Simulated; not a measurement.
# LaSb: stress in a strained cell

Aim: deform LaSb (equal xx and yy strain of -2 %) and compute stress, forces and field gradients with LAPW, PAW and all-electron datasets made for the crystal.

Program: an electronic-structure code. Level of theory: DFT PBEsol, scalar-relativistic. These are calculated values, not measurements.

**1. The starting structure**

The structure is cubic, space group Fm-3m (No. 225). Conventional cell: a = 6.490 Å, b = 6.490 Å, c = 6.490 Å, α = 90.00°, β = 90.00°, γ = 90.00°. La (site symmetry m-3m) is surrounded by 6 Sb at 3.25 Å. Around Sb (site symmetry m-3m) lie 6 La at 3.25 Å.

Coordinates:

```cif
data_structure
_symmetry_space_group_name_H-M 'Fm-3m'
_symmetry_Int_Tables_number 225
_cell_length_a 6.4900
_cell_length_b 6.4900
_cell_length_c 6.4900
_cell_angle_alpha 90.000
_cell_angle_beta 90.000
_cell_angle_gamma 90.000
_cell_volume 273.36
loop_
_atom_site_label
_atom_site_type_symbol
_atom_site_symmetry_multiplicity
_atom_site_Wyckoff_symbol
_atom_site_fract_x
_atom_site_fract_y
_atom_site_fract_z
_atom_site_occupancy
La1 La 4 a 0.00000 0.00000 0.00000 1
Sb1 Sb 4 b 0.50000 0.00000 0.00000 1
```

The file gives the conventional cell by its symmetry; the runs use the cell typed in the input.

Atoms are numbered in the order of the input: La1, Sb2.

**2. After the deformation**

Space group Fm-3m before, I4/mmm after.

**3. Full-potential LAPW**

Contents of input.yaml:

```yaml
crystal:
  lattice:
    - [0.0, 3.1801, 3.245]
    - [3.1801, 0.0, 3.245]
    - [3.1801, 3.1801, 0.0]
  atoms:
    - { symbol: La, position: [0.0, 0.0, 0.0] }
    - { symbol: Sb, position: [0.5, 0.5, 0.5] }
kpoints:
  mp_grid: { grid: [10, 10, 10] }
  band_path:
    path:
      - [0.0, 0.0, 0.0]
      - [0.0, 0.5, 0.5]
      - [0.25, 0.75, 0.5]
      - [0.0, 0.5, 0.0]
      - [0.0, 0.0, 0.0]
      - [0.5, 0.5, 0.0]
      - [0.37005, 0.62995, 0.0]
      - [-0.37005, 0.37005, 0.0]
      - [0.0, 0.0, 0.0]
    npoints: 5
scf:
  occupations: { method: fermi_dirac, width: 0.05 }
hamiltonian:
  xc: pbesol
  pseudopotentials: { kind: all_electron, lapw: { basis_error: 0.001 } }
output:
  forces: true
  stress: true
  eigenvalues: true
```

Command:

```sh
dft run input.yaml --threads 1 --pin off --max-ram 3072MiB --backend cpu --events-out ev --progress --plain --runs-dir out
```

Log, cut to the lines that bear on the results:

```text
LAPW: plane waves up to 6.691 Å⁻¹, error target 1.0e-3 eV per atom; small_component_spin mean_spin; Sb in spheres of 1.625 Å, 23 of its electrons in bands, Dirac shells []; La in spheres of 1.555 Å, 29 of its electrons in bands, Dirac shells []
[...]
Pseudopotentials: kind: all_electron
Pseudopotential: La, LAPW, valence charge 29, Koelling and Harmon's equation, gaussian nucleus
Pseudopotential: Sb, LAPW, valence charge 23, Koelling and Harmon's equation, gaussian nucleus
Functional definition: PBEsol
[...]
Crystal: 2 atoms, lattice volume = 65.634 Å³
Basis set: ecut = 170.5958095165899 eV, 331 PW (Γ), exchange–correlation at level 2
Bands: 32, of which v1, the nominal top of the filled ones, is band 26 counted from 1 (25 counted from 0)
Symmetry: 16 space group operations
Space group: I4/mmm (ITA 139), of the structure as read, at distance tolerance 4.0e-5 Å
k-points: 102 of 1000
[...]
SCF iter   1: F=—  HF=-407313.770754 eV  |F-HF|=—  |Δ(HF+E_count)|=         —  Δρ=1.48e-2  dr2=2.81e-1  ethr=5.41e-4  ⟨swp⟩=2.2  Hψ=20752  notcnv=0
[...]
the basis was enlarged: its passes take 101.3 KiB over the memory plan, 1 of 1 planned eigensolver slots
[...]
SCF iter   9: F=-407313.718987 eV  HF=-407313.718987 eV  |F-HF|=9.60e-9  |Δ(HF+E_count)|=   5.87e-8  Δρ=7.71e-6  dr2=6.32e-8  ethr=7.80e-10  ⟨swp⟩=2.8  Hψ=10167  notcnv=0
[...]
NSCF: frozen V_eff on 41 k-points
SCF converged after 9 iterations
Free energy (F): -407313.718987 eV
[...]
E sigma→0 (E₀):  -407313.717934 eV
Entropy (-TS):   -0.002106 eV (-1.053 meV/atom)
Fermi energy:    12.932177 eV
[...]
--- Forces (eV/Å), atoms counted from 1 ---
  atom   1  La     0.00000000     0.00000000    -0.00000000
  atom   2  Sb    -0.00000000    -0.00000000     0.00000000
[...]
--- Stress (GPa, compression-positive) ---
        2.411195       0.000000      -0.000000
        0.000000       2.411195      -0.000000
       -0.000000      -0.000000      -0.387460
  P = ⅓ Tr σ = 1.4783 GPa (14.783 kbar)
--- Band table (eV; the first three rows and the last of 102) ---
[...]
```

Wall time 31 s (1 thread of Arm Neoverse V2, shared host); peak memory 0.48 GiB.

In short: pressure 1.48 GPa; no gap.

**4. Frozen-core PAW**

Contents of input.yaml:

```yaml
crystal:
  lattice:
    - [0.0, 3.1801, 3.245]
    - [3.1801, 0.0, 3.245]
    - [3.1801, 3.1801, 0.0]
  atoms:
    - { symbol: La, position: [0.0, 0.0, 0.0] }
    - { symbol: Sb, position: [0.5, 0.5, 0.5] }
kpoints:
  mp_grid: { grid: [10, 10, 10] }
scf:
  occupations: { method: fermi_dirac, width: 0.05 }
hamiltonian:
  xc: pbesol
  pseudopotentials: { kind: paw }
output:
  forces: true
  stress: true
  eigenvalues: true
  efg: { contact_densities: true }
```

Command:

```sh
dft run input.yaml --threads 1 --pin off --max-ram 3072MiB --backend cpu --events-out ev --progress --plain --runs-dir out
```

Log, cut to the lines that bear on the results:

```text
Sb, La: output.efg is read without spin–orbit coupling, which moves field gradients at and beside such atoms by some per cent and up to a factor of two; PAW files take it under magnetization.noncollinear and magnetization.spin_orbit
[...]
Pseudopotentials: kind: paw
Pseudopotential: La, paw, valence charge 11, recommended cutoff 420 eV (normal)
Pseudopotential: Sb, paw, valence charge 15, recommended cutoff 420 eV (normal)
[... 1 set-up line as earlier in the session ...]
[...]
Crystal: 2 atoms, lattice volume = 65.634 Å³
Basis set: ecut = 420 eV, 1267 PW (Γ), exchange–correlation on 64×64×64 points (8 copies of the dense FFT grid, shifted against one another)
Bands: 17, of which v1, the nominal top of the filled ones, is band 13 counted from 1 (12 counted from 0)
[... 2 set-up lines as earlier in the session ...]
[...]
  atom   1  La     0.00000000     0.00000000     0.00000000
  atom   2  Sb     0.00000000    -0.00000000    -0.00000000
[...]
--- Stress (GPa, compression-positive) ---
        2.383291       0.000000      -0.000000
        0.000000       2.383291      -0.000000
       -0.000000      -0.000000      -0.411882
  P = ⅓ Tr σ = 1.4516 GPa (14.516 kbar)
--- PAW observables at the nuclei: V_zz in 10²¹ V/m², potentials from the cell's mean, atoms counted from 1 ---
  atom   1  La V_zz =    +2.669124   η = 0.0000   by run symmetry: allowed
            electrostatic potential = -9875.592535 V   contact ρ = 2244020.212363 e/Å³
  atom   2  Sb V_zz =    +2.328796   η = 0.0000   by run symmetry: allowed
            electrostatic potential = -8411.633576 V   contact ρ = 1348132.920096 e/Å³
--- Band table (eV; the first three rows and the last of 102) ---
  k-point 0: bands = ["-22.3323", "-17.6085", "-17.6065", "-17.5756", "-17.5756", "-17.5745", "-5.9482", "-5.9482", "-5.9383", "0.9417", "10.2074", "10.2700", "10.2700", "11.1774", "11.3212", "11.3212", "11.9804"]
[...]
```

Wall time 9.1 s (1 thread of Arm Neoverse V2, shared host); peak memory 0.47 GiB.

Read from it: pressure 1.45 GPa; no gap; Vzz La1 2.67 (η = 0.00), Sb2 2.33 (η = 0.00) (10²¹ V/m²).

**5. Datasets made for this crystal**

input.yaml: that of step 4 with these lines changed.

```diff
@@ -14,3 +14,3 @@
   xc: pbesol
-  pseudopotentials: { kind: paw }
+  pseudopotentials: { kind: all_electron, datasets: crystal }
 output:
```

Command:

```sh
dft run input.yaml --threads 1 --pin off --max-ram 3072MiB --backend cpu --events-out ev --progress --plain --runs-dir out
```

Log, cut to the lines that bear on the results:

```text
[...]
Sb, La: output.efg is read without spin–orbit coupling, which moves field gradients at and beside such atoms by some per cent and up to a factor of two; PAW files take it under magnetization.noncollinear and magnetization.spin_orbit
[...]
[... 1 set-up line as earlier in the session ...]
Pseudopotential: La, paw, valence charge 11, recommended cutoff 260 eV (normal), Koelling and Harmon's equation, gaussian nucleus
Pseudopotential: Sb, paw, valence charge 15, recommended cutoff 260 eV (normal), Koelling and Harmon's equation, gaussian nucleus
[... 1 set-up line as earlier in the session ...]
[...]
Crystal: 2 atoms, lattice volume = 65.634 Å³
Basis set: ecut = 260 eV, 617 PW (Γ), exchange–correlation on 48×48×48 points (8 copies of the dense FFT grid, shifted against one another)
Bands: 17, of which v1, the nominal top of the filled ones, is band 13 counted from 1 (12 counted from 0)
[...]
--- Forces (eV/Å), atoms counted from 1 ---
  atom   1  La     0.00000000     0.00000000     0.00000000
  atom   2  Sb    -0.00000000    -0.00000000     0.00000000
[...]
--- Stress (GPa, compression-positive) ---
        2.409542       0.000000      -0.000000
        0.000000       2.409542      -0.000000
       -0.000000      -0.000000      -0.388662
  P = ⅓ Tr σ = 1.4768 GPa (14.768 kbar)
--- PAW observables at the nuclei: V_zz in 10²¹ V/m², potentials from the cell's mean, atoms counted from 1 ---
  atom   1  La V_zz =    +2.724832   η = 0.0000   by run symmetry: allowed
            electrostatic potential = -9873.425901 V   contact ρ = 2243568.648676 e/Å³
  atom   2  Sb V_zz =    +2.321783   η = 0.0000   by run symmetry: allowed
            electrostatic potential = -8409.667032 V   contact ρ = 1348004.561802 e/Å³
--- Band table (eV; the first three rows and the last of 102) ---
  k-point 0: bands = ["-19.4062", "-14.6841", "-14.6815", "-14.6509", "-14.6509", "-14.6503", "-3.0245", "-3.0245", "-3.0141", "3.8643", "13.1330", "13.1956", "13.1956", "14.0992", "14.2431"]
[...]
```

Wall time 18 s (1 thread of Arm Neoverse V2, shared host); peak memory 0.65 GiB.

Read from it: pressure 1.48 GPa; no gap; Vzz La1 2.72 (η = 0.00), Sb2 2.32 (η = 0.00) (10²¹ V/m²).

**6. Stress and forces compared**

Stress (GPa, compression positive):

```tsv
method	xx	yy	zz	yz	xz	xy
LAPW	2.41	2.41	-0.39	0.00	0.00	0.00
PAW	2.38	2.38	-0.41	0.00	0.00	0.00
crystal datasets	2.41	2.41	-0.39	0.00	0.00	0.00
```

| method | pressure (GPa) | Vzz La1 (10²¹ V/m²) | Vzz Sb2 (10²¹ V/m²) | SCF cycles, all passes |
| --- | --- | --- | --- | --- |
| LAPW | 1.48 | – | – | 9 |
| PAW | 1.45 | 2.67 | 2.33 | 6 |
| crystal datasets | 1.48 | 2.72 | 2.32 | 9 |

**7. What came out**

| quantity | value |
| --- | --- |
| pressure | LAPW 1.48, PAW 1.45, crystal datasets 1.48 GPa |
| largest shear or deviatoric stress (LAPW) | 1.87 GPa |

What this shows: The largest part of the stress beyond the pressure is 1.87 GPa in size, in the zz component; the atoms are carried along and not relaxed. No run of the undeformed cell stands beside it, so the pressure holds what the given cell had before the change. PAW: stress within 0.03 GPa of LAPW. Crystal datasets: stress within 0.01 GPa of LAPW. Spin-orbit coupling is left out, though the cell holds La; in elements this heavy it can shift bands and gaps by tenths of an eV.
